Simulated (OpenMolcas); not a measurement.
# Fe⁴⁺ among point charges: CASSCF and CASPT2 levels and susceptibility, part 2 of 2

Aim: the splitting of the states of Fe⁴⁺ in the field of 6 point charges, its lowest levels with spin-orbit coupling and its magnetic susceptibility.

OpenMolcas 26.06; ANO-RCC-VTZP, DKH2, active space 4 electrons in 5 orbitals (3d), orbitals: per spin and parity. Surroundings: 6 point charges of -1.1 e arranged as an octahedron (Oh), 1.91 Å from the ion.

## (7) CASPT2: IPEA 0.25, imaginary shift 0.1 (closed shells correlated: 3s 3p)

Contents of a.inp:

```
>>> COPY JOB001 $Project.JobIph
&CASPT2
Multistate=5 1 2 3 4 5
NoMult
Frozen=2 3
IPEA=0.25
Imaginary=0.1
MaxIter=60
WThr=0.0 0.3 0.05
PrWF=0.5
NoMix
>>> COPY JOB002 $Project.JobIph
&CASPT2
Multistate=45 1 2 3 4 5 6 7 8 9 10 11 12 13 14 15 16 17 18 19 20 21 22
23 24 25 26 27 28 29 30 31 32 33 34 35 36 37 38 39 40 41 42 43 44 45
NoMult
Frozen=2 3
IPEA=0.25
Imaginary=0.1
MaxIter=60
WThr=0.0 0.3 0.05
PrWF=0.5
NoMix
>>> COPY JOB003 $Project.JobIph
&CASPT2
Multistate=50 1 2 3 4 5 6 7 8 9 10 11 12 13 14 15 16 17 18 19 20 21 22
23 24 25 26 27 28 29 30 31 32 33 34 35 36 37 38 39 40 41 42 43 44 45 46
47 48 49 50
NoMult
Frozen=2 3
IPEA=0.25
Imaginary=0.1
MaxIter=60
WThr=0.0 0.3 0.05
PrWF=0.5
NoMix
```

Command:

```
> OMP_NUM_THREADS=1 MOLCAS_MEM=1689 MOLCAS_PROJECT=a pymolcas a.inp > a.log
```

Standard output:

```text
Orbital specifications:
      -----------------------

      Symmetry species                           1   2
                                                ag  au
      Frozen orbitals                            2   3
      Inactive orbitals                          1   3
      Active orbitals                            5   0
      Secondary orbitals                        22  23
      Deleted orbitals                           0   0
      Number of basis functions                 30  29
Type of calculation                        SS-CASPT2
      Fock operator                              state-specific
      IPEA shift                                 0.25
      Real shift                                 0.00
      Imaginary shift                            0.10
      The input orbitals will be transformed to quasi-canonical
Reference energy:       -1274.8184608242
      E2 (Non-variational):      -0.3320394867
      Shift correction:          -0.0000496617
      E2 (Variational):          -0.3320891484
      Total energy:           -1275.1505499727
      Residual norm:              0.0000008055
      Reference weight:           0.96414
      Contributions to the CASPT2 correlation energy
      Active & Virtual Only:         -0.0408372509
      One Inactive Excited:          -0.1696633030
      Two Inactive Excited:          -0.1215389328
Reference energy:       -1274.8184608242
      E2 (Non-variational):      -0.3320867625
      Shift correction:          -0.0000497311
      E2 (Variational):          -0.3321364937
      Total energy:           -1275.1505973179
      Residual norm:              0.0000008070
      Reference weight:           0.96412
      Contributions to the CASPT2 correlation energy
      Active & Virtual Only:         -0.0408371284
      One Inactive Excited:          -0.1697124231
      Two Inactive Excited:          -0.1215372110
::    CASPT2 Root  1     Total energy:  -1275.15054997
::    CASPT2 Root  2     Total energy:  -1275.15059732
::    CASPT2 Root  3     Total energy:  -1275.14432362
::    CASPT2 Root  4     Total energy:  -1275.14367118
::    CASPT2 Root  5     Total energy:  -1275.14432364
Orbital specifications:
      -----------------------

      Symmetry species                           1   2
                                                ag  au
      Frozen orbitals                            2   3
      Inactive orbitals                          1   3
      Active orbitals                            5   0
      Secondary orbitals                        22  23
      Deleted orbitals                           0   0
      Number of basis functions                 30  29
Type of calculation                        SS-CASPT2
      Fock operator                              state-specific
      IPEA shift                                 0.25
      Real shift                                 0.00
      Imaginary shift                            0.10
      The input orbitals will be transformed to quasi-canonical
Reference energy:       -1274.6982306151
      E2 (Non-variational):      -0.3383306915
      Shift correction:          -0.0000522050
      E2 (Variational):          -0.3383828965
      Total energy:           -1275.0366135117
      Residual norm:              0.0000003131
      Reference weight:           0.96329
      Contributions to the CASPT2 correlation energy
      Active & Virtual Only:         -0.0440124433
      One Inactive Excited:          -0.1777162693
      Two Inactive Excited:          -0.1166019789
Reference energy:       -1274.6982306151
      E2 (Non-variational):      -0.3383428527
      Shift correction:          -0.0000521958
      E2 (Variational):          -0.3383950485
      Total energy:           -1275.0366256636
      Residual norm:              0.0000003132
      Reference weight:           0.96329
      Contributions to the CASPT2 correlation energy
      Active & Virtual Only:         -0.0440139225
      One Inactive Excited:          -0.1777179664
      Two Inactive Excited:          -0.1166109638
::    CASPT2 Root  1     Total energy:  -1275.03661351
::    CASPT2 Root  2     Total energy:  -1275.03662566
::    CASPT2 Root  3     Total energy:  -1275.03664180
::    CASPT2 Root  4     Total energy:  -1275.03601373
::    CASPT2 Root  5     Total energy:  -1275.03571336
::    CASPT2 Root  6     Total energy:  -1275.03264989
::    CASPT2 Root  7     Total energy:  -1275.03256562
::    CASPT2 Root  8     Total energy:  -1275.03263525
::    CASPT2 Root  9     Total energy:  -1275.03254629
::    CASPT2 Root 10     Total energy:  -1275.03254636
::    CASPT2 Root 11     Total energy:  -1275.03247158
::    CASPT2 Root 12     Total energy:  -1275.03026875
::    CASPT2 Root 13     Total energy:  -1275.03025137
::    CASPT2 Root 14     Total energy:  -1275.03025382
::    CASPT2 Root 15     Total energy:  -1275.02708727
::    CASPT2 Root 16     Total energy:  -1275.02385577
::    CASPT2 Root 17     Total energy:  -1275.02392204
::    CASPT2 Root 18     Total energy:  -1275.02390588
::    CASPT2 Root 19     Total energy:  -1275.01563092
::    CASPT2 Root 20     Total energy:  -1275.01544197
::    CASPT2 Root 21     Total energy:  -1275.01506535
::    CASPT2 Root 22     Total energy:  -1275.01455940
::    CASPT2 Root 23     Total energy:  -1275.01097582
::    CASPT2 Root 24     Total energy:  -1275.01081568
::    CASPT2 Root 25     Total energy:  -1275.01096366
::    CASPT2 Root 26     Total energy:  -1275.01040087
::    CASPT2 Root 27     Total energy:  -1275.01026874
::    CASPT2 Root 28     Total energy:  -1275.00496651
::    CASPT2 Root 29     Total energy:  -1275.00499804
::    CASPT2 Root 30     Total energy:  -1275.00502919
Orbital specifications:
      -----------------------

      Symmetry species                           1   2
                                                ag  au
      Frozen orbitals                            2   3
      Inactive orbitals                          1   3
      Active orbitals                            5   0
      Secondary orbitals                        22  23
      Deleted orbitals                           0   0
      Number of basis functions                 30  29
Type of calculation                        SS-CASPT2
      Fock operator                              state-specific
      IPEA shift                                 0.25
      Real shift                                 0.00
      Imaginary shift                            0.10
      The input orbitals will be transformed to quasi-canonical
Reference energy:       -1274.6384087283
      E2 (Non-variational):      -0.3420615998
      Shift correction:          -0.0000527224
      E2 (Variational):          -0.3421143221
      Total energy:           -1274.9805230504
      Residual norm:              0.0000002138
      Reference weight:           0.96284
      Contributions to the CASPT2 correlation energy
      Active & Virtual Only:         -0.0446838692
      One Inactive Excited:          -0.1841547766
      Two Inactive Excited:          -0.1132229539
Reference energy:       -1274.6384087283
      E2 (Non-variational):      -0.3420063024
      Shift correction:          -0.0000526773
      E2 (Variational):          -0.3420589797
      Total energy:           -1274.9804677080
      Residual norm:              0.0000002142
      Reference weight:           0.96286
      Contributions to the CASPT2 correlation energy
      Active & Virtual Only:         -0.0446708430
      One Inactive Excited:          -0.1841283487
      Two Inactive Excited:          -0.1132071107
::    CASPT2 Root  1     Total energy:  -1274.98052305
::    CASPT2 Root  2     Total energy:  -1274.98046771
::    CASPT2 Root  3     Total energy:  -1274.97973467
::    CASPT2 Root  4     Total energy:  -1274.97988829
::    CASPT2 Root  5     Total energy:  -1274.97976336
::    CASPT2 Root  6     Total energy:  -1274.97967022
::    CASPT2 Root  7     Total energy:  -1274.97924139
::    CASPT2 Root  8     Total energy:  -1274.97913035
::    CASPT2 Root  9     Total energy:  -1274.97929946
::    CASPT2 Root 10     Total energy:  -1274.97843281
::    CASPT2 Root 11     Total energy:  -1274.97748418
::    CASPT2 Root 12     Total energy:  -1274.97699148
::    CASPT2 Root 13     Total energy:  -1274.97690843
::    CASPT2 Root 14     Total energy:  -1274.97886016
::    CASPT2 Root 15     Total energy:  -1274.97874370
::    CASPT2 Root 16     Total energy:  -1274.97909344
::    CASPT2 Root 17     Total energy:  -1274.97366046
::    CASPT2 Root 18     Total energy:  -1274.97375882
::    CASPT2 Root 19     Total energy:  -1274.96655833
::    CASPT2 Root 20     Total energy:  -1274.96671416
::    CASPT2 Root 21     Total energy:  -1274.96627611
::    CASPT2 Root 22     Total energy:  -1274.96271985
::    CASPT2 Root 23     Total energy:  -1274.95979742
::    CASPT2 Root 24     Total energy:  -1274.93779550
::    CASPT2 Root 25     Total energy:  -1274.93727523
::    CASPT2 Root 26     Total energy:  -1274.92876072
::    CASPT2 Root 27     Total energy:  -1274.92845613
::    CASPT2 Root 28     Total energy:  -1274.92849651
::    CASPT2 Root 29     Total energy:  -1274.90386171
::    CASPT2 Root 30     Total energy:  -1274.90415609
```

This run took 7.5 s in all on 1 thread, shared host.

SS-CASPT2: lowest energy less the reference's lowest, -0.3321 hartree; reference weights 0.951 to 0.964.

Spin-free states, with their symmetry labels:

| state | degeneracy | E (cm-1) | free-ion L (%) |
| --- | --- | --- | --- |
| 5E | 2 | 0 | D (100) |
| 5T2 | 3 | 1419 | D (100) |
| 3T1 | 3 | 25008 | H (93) |
| 3E | 2 | 25176 | H (100) |
| 3T2 | 3 | 25889 | H (96) |
| 3T1 | 3 | 25909 | H (89) |
| 3T1 | 3 | 26406 | P (66) |
| 3A2 | 1 | 27102 | F (100) |
| 3T2 | 3 | 27803 | F (93) |
| 3T1 | 3 | 29672 | F (75) |
| 3A1 | 1 | 29852 | G (100) |
| 3T1 | 3 | 30651 | G (94) |
| 3E | 2 | 30779 | G (99) |
| 3T2 | 3 | 31950 | G (97) |
| 1E | 2 | 37328 | I (96) |
| 3E | 2 | 37330 | D (100) |
| 1T2 | 3 | 37481 | I (92) |
| 1A2 | 1 | 37509 | I (100) |
| 1T2 | 3 | 37607 | I (74) |
| 1T2 | 3 | 37678 | G (66) |
| 1A1 | 1 | 37781 | I (77) |
| 1T1 | 3 | 38067 | I (81) |
| 3T2 | 3 | 38104 | D (100) |
| 1E | 2 | 38817 | G (96) |

With spin-orbit coupling:

| E (cm-1) | Degeneracy | Label | 2S+1 |
| --- | --- | --- | --- |
| 0 | 1 | A1 | 5 |
| 97 | 3 | T1 | 5 |
| 210 | 2 | E | 5 |
| 270 | 3 | T2 | 5 |
| 350 | 1 | A2 | 5 |
| 1530 | 3 | T2 | 5 |
| 1630 | 3 | T1 | 5 |
| 1790 | 1 | A1 | 5 |
| 1990 | 3 | T1 | 5 |
| 2030 | 2 | E | 5 |
| 2200 | 3 | T2 | 5 |
| 25030 | 3 | T2 | 3 |
| 25030 | 1 | A1 | 3 |
| 25160 | 2 | E | 3 |
| 25330 | 3 | T1 | 3 |
| 25480 | 3 | T1 | 3 |
| 25560 | 3 | T2 | 3 |
| 25670 | 1 | A1 | 3 |
| 25860 | 3 | T1 | 3 |
| 25950 | 2 | E | 3 |
| 26090 | 1 | A1 | 3 |
| 26110 | 3 | T1 | 3 |
| 26300 | 3 | T2 | 3 |
| 26320 | 3 | T1 | 3 |

Powder χT (cm³ K/mol): 0.04 at 2 K, 0.10 at 5 K, 0.19 at 10 K, 0.38 at 20 K, 0.90 at 50 K, 1.39 at 100 K, 1.65 at 150 K, 1.82 at 200 K, 1.93 at 250 K, 2.02 at 300 K.

## (8) The methods side by side

A. CASSCF
B. SS-CASPT2, IPEA 0.25, imaginary shift 0.1 (closed shells correlated: 3s 3p)

| method | ground state | first state of that spin (cm-1) | first gap with spin-orbit (cm-1) | χT at 300 K |
| --- | --- | --- | --- | --- |
| A | 5E | 5T2 1483 | 93.0 | 2.06 |
| B | 5E | 5T2 1419 | 97.5 | 2.02 |

## (9) What came out

The summary covers parts 1 to 2.

```
                                            quantity                                                                        value
                                              method  SS-CASPT2, IPEA 0.25, imaginary shift 0.1 (closed shells correlated: 3s 3p)
                              spin-free ground state                                               5E, 2-fold in its orbital part
first state of the same spin within the active space                                                             5T2 at 1420 cm⁻¹
                                        lowest level                                                                    1-fold A1
                                          next level                                                                    97.5 cm⁻¹
                                         χT at 300 K                                                               2.02 cm³ K/mol
                           effective moment at 300 K                                                                      4.02 μB
```

Cost by method:

| method | time of its own steps | time with the reference |
| --- | --- | --- |
| A. CASSCF | 18 s | 18 s |
| B. SS-CASPT2, IPEA 0.25, imaginary shift 0.1, +3s 3p | 7.5 s | 25 s |

Times are of one thread on a shared host.

**Reading.** The spin-free ground state (5E) comes to 100 % from free-ion D terms and keeps the highest spin of the shell. χT at 300 K is 2.02, against 3.01 cm³ K/mol for the spin alone, so spin-orbit coupling lowers it. An active space of the d shell alone favours high spin; real ions in strong fields can be low spin. CASPT2 does not keep the components of a term degenerate, and the means are used. An orbital doublet at a regular site is open to a Jahn-Teller distortion, which this geometry leaves out. The field of point charges can differ much from that of real complexes. With metal d orbitals alone active, the gaps between spin states are rough; where two lie within a few thousand cm-1, their order is open. This is an electrostatic model: the charges have no orbitals.
